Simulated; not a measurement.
**SiO2: response to strain**

Aim: deform SiO2 (zz strain of +3 %) and compute stress, forces and field gradients with LAPW, PAW and all-electron datasets made for the crystal.

Computed with an electronic-structure code (DFT PBEsol, scalar-relativistic, unless a step's input says otherwise).

## 1. Starting point

The structure is tetragonal, space group P4_2/mnm (No. 136). Conventional cell: a = 4.180 Å, b = 4.180 Å, c = 2.668 Å, α = 90.00°, β = 90.00°, γ = 90.00°. Si (site symmetry mmm) is surrounded by 6 O at 1.76 to 1.81 Å. Around O (site symmetry m2m) lie 3 Si at 1.76 to 1.81 Å.

Coordinates:

```cif
data_structure
_symmetry_space_group_name_H-M 'P4_2/mnm'
_symmetry_Int_Tables_number 136
_cell_length_a 4.1801
_cell_length_b 4.1801
_cell_length_c 2.6678
_cell_angle_alpha 90.000
_cell_angle_beta 90.000
_cell_angle_gamma 90.000
_cell_volume 46.62
loop_
_atom_site_label
_atom_site_type_symbol
_atom_site_symmetry_multiplicity
_atom_site_Wyckoff_symbol
_atom_site_fract_x
_atom_site_fract_y
_atom_site_fract_z
_atom_site_occupancy
Si1 Si 2 a 0.00000 0.00000 0.00000 1
O1 O 4 f 0.30670 0.30670 0.00000 1
```

The file gives the conventional cell by its symmetry; the runs use the cell typed in the input.

Atoms are numbered in the order of the input: Si1, Si2, O3, O4, O5, O6.

## 2. The deformed structure

Space group P4_2/mnm before, P4_2/mnm after.

## 3. LAPW, all electrons

input.yaml reads:

```yaml
crystal:
  lattice:
    - [4.1801, 0.0, 0.0]
    - [0.0, 4.1801, 0.0]
    - [0.0, 0.0, 2.747834]
  atoms:
    - { symbol: Si, position: [0.0, 0.0, 0.0] }
    - { symbol: Si, position: [0.5, 0.5, 0.5] }
    - { symbol: O, position: [0.3067, 0.3067, 0.0] }
    - { symbol: O, position: [0.1933, 0.8067, 0.5] }
    - { symbol: O, position: [0.6933, 0.6933, 0.0] }
    - { symbol: O, position: [0.8067, 0.1933, 0.5] }
kpoints:
  mp_grid: { grid: [6, 6, 9] }
  band_path:
    path:
      - [0.0, 0.0, 0.0]
      - [0.0, 0.5, 0.0]
      - [0.5, 0.5, 0.0]
      - [0.0, 0.0, 0.0]
      - [0.0, 0.0, 0.5]
      - [0.0, 0.5, 0.5]
      - [0.5, 0.5, 0.5]
      - [0.0, 0.0, 0.5]
      - [0.0, 0.5, 0.0]
    npoints: 5
scf:
  occupations: { method: fermi_dirac, width: 0.03 }
hamiltonian:
  xc: pbesol
  pseudopotentials: { kind: all_electron, lapw: { basis_error: 0.001 } }
output:
  forces: true
  stress: true
  eigenvalues: true
```

Run with:

```console
dft run input.yaml --threads 2 --pin off --max-ram 8192MiB --backend cpu --events-out ev --progress --plain --runs-dir out
```

Output, shortened:

```text
LAPW: plane waves up to 10.774 Å⁻¹, error target 1.0e-3 eV per atom; small_component_spin mean_spin; O in spheres of 0.872 Å, 8 of its electrons in bands, Dirac shells []; Si in spheres of 0.915 Å, 12 of its electrons in bands, Dirac shells []
[...]
Pseudopotentials: kind: all_electron
Pseudopotential: Si, LAPW, valence charge 12, Koelling and Harmon's equation, gaussian nucleus
Pseudopotential: O, LAPW, valence charge 8, Koelling and Harmon's equation, gaussian nucleus
Functional definition: PBEsol
[...]
Crystal: 6 atoms, lattice volume = 48.014 Å³
Basis set: ecut = 442.29406021672366 eV, 1017 PW (Γ), exchange–correlation at level 2
Bands: 34, of which v1, the nominal top of the filled ones, is band 28 counted from 1 (27 counted from 0)
Symmetry: 16 space group operations
Space group: P42/mnm (ITA 136), of the structure as read, at distance tolerance 3.6e-5 Å
k-points: 50 of 324
[...]
SCF iter   1: F=—  HF=-23933.863658 eV  |F-HF|=—  |Δ(HF+E_count)|=         —  Δρ=1.40e-1  dr2=7.73e0  ethr=1.38e-2  ⟨swp⟩=2.0  Hψ=11684  notcnv=0
[...]
the basis was enlarged: its passes take 273.2 KiB over the memory plan, 2 of 2 planned eigensolver slots
[...]
SCF iter   8: F=-23929.507191 eV  HF=-23929.507191 eV  |F-HF|=1.43e-8  |Δ(HF+E_count)|=   1.06e-8  Δρ=5.24e-6  dr2=1.24e-8  ethr=3.77e-10  ⟨swp⟩=3.0  Hψ=5441  notcnv=0
[...]
NSCF: frozen V_eff on 41 k-points
SCF converged after 8 iterations
Free energy (F): -23929.507191 eV
[...]
E sigma→0 (E₀):  -23929.507191 eV
Fermi energy:    13.610428 eV
[...]
--- Forces (eV/Å), atoms counted from 1 ---
  atom   1  Si    -0.00000000     0.00000000    -0.00000000
  atom   2  Si    -0.00000000     0.00000000    -0.00000000
  atom   3  O     -0.12919636    -0.12919636    -0.00000000
  atom   4  O      0.12919636    -0.12919636     0.00000000
  atom   5  O      0.12919636     0.12919636     0.00000000
  atom   6  O     -0.12919636     0.12919636    -0.00000000
[...]
--- Stress (GPa, compression-positive) ---
       -1.910936       0.000000       0.000000
        0.000000      -1.910936       0.000000
        0.000000       0.000000     -15.802956
  P = ⅓ Tr σ = -6.5416 GPa (-65.416 kbar)
--- Band table (eV; the first three rows and the last of 50) ---
[...]
```

Run time: 13 s. Hardware: 2 threads of Intel Xeon 6975P-C (Granite Rapids), shared host; peak memory 0.58 GiB.

In short: pressure -6.54 GPa; gap 4.95 eV, direct at Γ; largest force 0.183 eV/Å.

## 4. PAW on the default files

input.yaml reads:

```yaml
crystal:
  lattice:
    - [4.1801, 0.0, 0.0]
    - [0.0, 4.1801, 0.0]
    - [0.0, 0.0, 2.747834]
  atoms:
    - { symbol: Si, position: [0.0, 0.0, 0.0] }
    - { symbol: Si, position: [0.5, 0.5, 0.5] }
    - { symbol: O, position: [0.3067, 0.3067, 0.0] }
    - { symbol: O, position: [0.1933, 0.8067, 0.5] }
    - { symbol: O, position: [0.6933, 0.6933, 0.0] }
    - { symbol: O, position: [0.8067, 0.1933, 0.5] }
kpoints:
  mp_grid: { grid: [6, 6, 9] }
scf:
  occupations: { method: fermi_dirac, width: 0.03 }
hamiltonian:
  xc: pbesol
  pseudopotentials: { kind: paw }
output:
  forces: true
  stress: true
  eigenvalues: true
  efg: { contact_densities: true }
```

Run with:

```console
dft run input.yaml --threads 2 --pin off --max-ram 8192MiB --backend cpu --events-out ev --progress --plain --runs-dir out
```

Output:

```text
Engine: dft
Pseudopotentials: kind: paw
Pseudopotential: Si, paw, valence charge 4, recommended cutoff 420 eV (normal)
Pseudopotential: O, paw, valence charge 6, recommended cutoff 420 eV (normal)
[... 1 set-up line as earlier in the session ...]
  exchange = pbesol_x
  correlation = pbesol_c
Crystal: 6 atoms, lattice volume = 48.014 Å³
Basis set: ecut = 420 eV, 929 PW (Γ), exchange–correlation on 60×60×40 points (8 copies of the dense FFT grid, shifted against one another)
Bands: 22, of which v1, the nominal top of the filled ones, is band 16 counted from 1 (15 counted from 0)
[... 2 set-up lines as earlier in the session ...]
k-points: 50 of 324
Non-local potential: Si, projectors of the file, l = 0: 2, l = 1: 2, l = 2: 2
Non-local potential: O, projectors of the file, l = 0: 2, l = 1: 2, l = 2: 1
PAW form: soft (Blöchl's): semilocal exchange-correlation on the pseudo side does not see the compensation charge
PAW frozen core: Si, regenerated for the run's functional, and the local potential with it (the file was generated under x = pbe(κ = 0.804, μ = 0.2195149727645171), c = pbe(β = 0.06672455060314922))
PAW frozen core: O, regenerated for the run's functional, and the local potential with it (the file was generated under x = pbe(κ = 0.804, μ = 0.2195149727645171), c = pbe(β = 0.06672455060314922))
PAW one-centre angular grid: Si, 110 points (default); XC on 64 Gauss nodes
PAW one-centre angular grid: O, 110 points (default); XC on 64 Gauss nodes
Initial density: superposition of atomic densities (neutral atoms: chi_scale 0, normalization atom), corrected by the library's trained network
Initial wavefunctions: pseudopotential atomic-orbital guess
Functional: x = pbesol(κ = 0.804, μ = 0.12345679012345678), c = pbesol(β = 0.046)
SCF iter   1: F=—  HF=-3492.781375 eV  |F-HF|=—  |Δ(HF+E_count)|=         —  Δρ=1.45e-2  dr2=7.03e-2  ethr=1.77e-3  ⟨swp⟩=6.2  Hψ=6053  notcnv=0  defer=2
preconditioner: auto → none  [insulator: Δε(μ)=4.822 eV  Ē_g=18.103 eV  σ=0.030 eV  W_gap=1.00  n_scr=10 (ndim 8)  ℏωp=30.3 eV  f_vac=0.000  D(μ)=0.00/eV (n_scr^D=0)  ε∞_Penn≈3.8]
SCF iter   2: F=—  HF=-3492.760966 eV  |F-HF|=—  |Δ(HF+E_count)|=   2.04e-2  Δρ=4.54e-3  dr2=5.43e-3  ethr=2.20e-4  ⟨swp⟩=2.3  Hψ=2372  notcnv=0  defer=87
SCF iter   3: F=—  HF=-3492.759212 eV  |F-HF|=—  |Δ(HF+E_count)|=   1.75e-3  Δρ=1.16e-3  dr2=2.20e-4  ethr=1.70e-5  ⟨swp⟩=2.0  Hψ=1817  notcnv=0  defer=37
automatic band count: iteration 3 solves 21 bands in place of 22: the levels show a gap, and the empty bands left out lie too high to hold charge; the band table lists the bands solved (type scf.n_extra_bands for more)
SCF iter   4: F=—  HF=-3492.759220 eV  |F-HF|=—  |Δ(HF+E_count)|=   7.22e-6  Δρ=8.89e-5  dr2=1.16e-6  ethr=6.89e-7  ⟨swp⟩=2.0  Hψ=1815  notcnv=0  defer=37
SCF iter   5: F=—  HF=-3492.759158 eV  |F-HF|=—  |Δ(HF+E_count)|=   6.18e-5  Δρ=1.36e-5  dr2=5.58e-8  ethr=3.64e-9  ⟨swp⟩=2.0  Hψ=1627  notcnv=0  defer=37
SCF iter   6: F=-3492.759158 eV  HF=-3492.759158 eV  |F-HF|=1.36e-10  |Δ(HF+E_count)|=   7.58e-9  Δρ=1.95e-6  dr2=6.37e-10  ethr=1.74e-10  ⟨swp⟩=5.4  Hψ=4333  notcnv=0
SCF 1 converged in 6 iterations: F = -3492.759158 eV  dr2 = 6.37e-10
SCF converged after 6 iterations
Free energy (F): -3492.759158 eV
Harris-Foulkes:  -3492.759158 eV  (|F-HF|=1.36e-10)
Internal energy: -3492.759158 eV  (E = F + TS)
E sigma→0 (E₀):  -3492.759158 eV
Fermi energy:    12.515635 eV
--- Per-component energies (eV) ---
  E_band       = 53.475539
  E_kinetic    = 807.313442
  E_local      = -1230.251226  (includes V_loc(G=0)·N_el)
  E_nonlocal   = 237.065899
  E_hartree    = 433.324780
  E_xc         = -406.281744
  E_vxc        = -475.627484  (∫ρ·V_xc dr)
  E_paw        = -1610.403943  (= ΣΔE_a)
  E_vpaw       = -151.685482  (= ΣTr[D̂ρ^β])
  E_aug_tail   = 0.010204  (compensation charges beyond the density's cutoff)
  E_ewald      = -1723.740844
  E_core_change = 0.204273  (= ΣΔE_core)
  E_smearing   = -0.000000  (= −TS)
  E_closure    = 0.000000  (closes the sum)
  Σ components = -3492.759158   (vs F -3492.759158, Δ=0.00e0)
--- Forces (eV/Å), atoms counted from 1 ---
  atom   1  Si    -0.00000000    -0.00000000     0.00000000
  atom   2  Si     0.00000000    -0.00000000     0.00000000
  atom   3  O     -0.13152266    -0.13152266     0.00000000
  atom   4  O      0.13152266    -0.13152266     0.00000000
  atom   5  O      0.13152266     0.13152266    -0.00000000
  atom   6  O     -0.13152266     0.13152266    -0.00000000
  max |Σ_I F_I| component: 2.78e-17 eV/Å
--- Stress (GPa, compression-positive) ---
       -1.898045       0.000000       0.000000
        0.000000      -1.898045       0.000000
        0.000000       0.000000     -15.824203
  P = ⅓ Tr σ = -6.5401 GPa (-65.401 kbar)
--- PAW observables at the nuclei: V_zz in 10²¹ V/m², potentials from the cell's mean, atoms counted from 1 ---
  atom   1  Si V_zz =    -1.185769   η = 0.5212   by run symmetry: allowed
            electrostatic potential = -1360.256777 V   contact ρ = 12750.519896 e/Å³
  atom   2  Si V_zz =    -1.185769   η = 0.5212   by run symmetry: allowed
            electrostatic potential = -1360.256777 V   contact ρ = 12750.519896 e/Å³
  atom   3  O  V_zz =   -11.230025   η = 0.0676   by run symmetry: allowed
            electrostatic potential = -625.313153 V   contact ρ = 2140.680803 e/Å³
  atom   4  O  V_zz =   -11.230025   η = 0.0676   by run symmetry: allowed
            electrostatic potential = -625.313153 V   contact ρ = 2140.680803 e/Å³
  atom   5  O  V_zz =   -11.230025   η = 0.0676   by run symmetry: allowed
            electrostatic potential = -625.313153 V   contact ρ = 2140.680803 e/Å³
  atom   6  O  V_zz =   -11.230025   η = 0.0676   by run symmetry: allowed
            electrostatic potential = -625.313153 V   contact ρ = 2140.680803 e/Å³
--- Band table (eV; the first three rows and the last of 50) ---
  k-point 0: bands = ["-12.1654", "-8.5631", "-8.5631", "-8.3260", "-0.6543", "3.9011", "3.9011", "3.9791", "4.4188", "5.0767", "6.8489", "6.8489", "7.4178", "9.2221", "9.2221", "10.0492", "14.9817", "16.0272", "17.7882", "17.7882", "20.9292"]
  k-point 1: bands = ["-12.0117", "-8.4898", "-8.4898", "-8.3243", "-0.6102", "4.0301", "4.0301", "4.0427", "4.1485", "4.8199", "6.3292", "6.3292", "6.8690", "9.1013", "9.1013", "9.8901", "15.6159", "16.8476", "18.4874", "18.4874", "19.9782"]
  k-point 2: bands = ["-11.5655", "-8.3822", "-8.2952", "-8.2952", "-0.5056", "3.4100", "3.9158", "4.3975", "4.3975", "4.6459", "5.2034", "5.2034", "5.9086", "8.7223", "8.7223", "9.4014", "16.8074", "18.6446", "19.6017", "20.1096", "20.1096"]
  k-point 49: bands = ["-9.3106", "-9.3106", "-8.1354", "-8.1354", "-0.5312", "-0.5312", "2.1117", "2.1117", "5.6576", "5.6576", "5.7092", "5.7092", "8.3972", "8.3972", "8.5535", "8.5535", "16.9908", "16.9908", "20.7675", "20.7675", "21.6151"]
```

It took 1.1 s on 2 threads of Intel Xeon 6975P-C (Granite Rapids), shared host; peak memory 0.4 GiB.

In short: pressure -6.54 GPa; gap on the k mesh 4.93 eV; largest force 0.186 eV/Å; Vzz Si1 -1.19 (η = 0.52), O3 -11.23 (η = 0.07) (10²¹ V/m²).

(Part 1 of 2 ends here.)
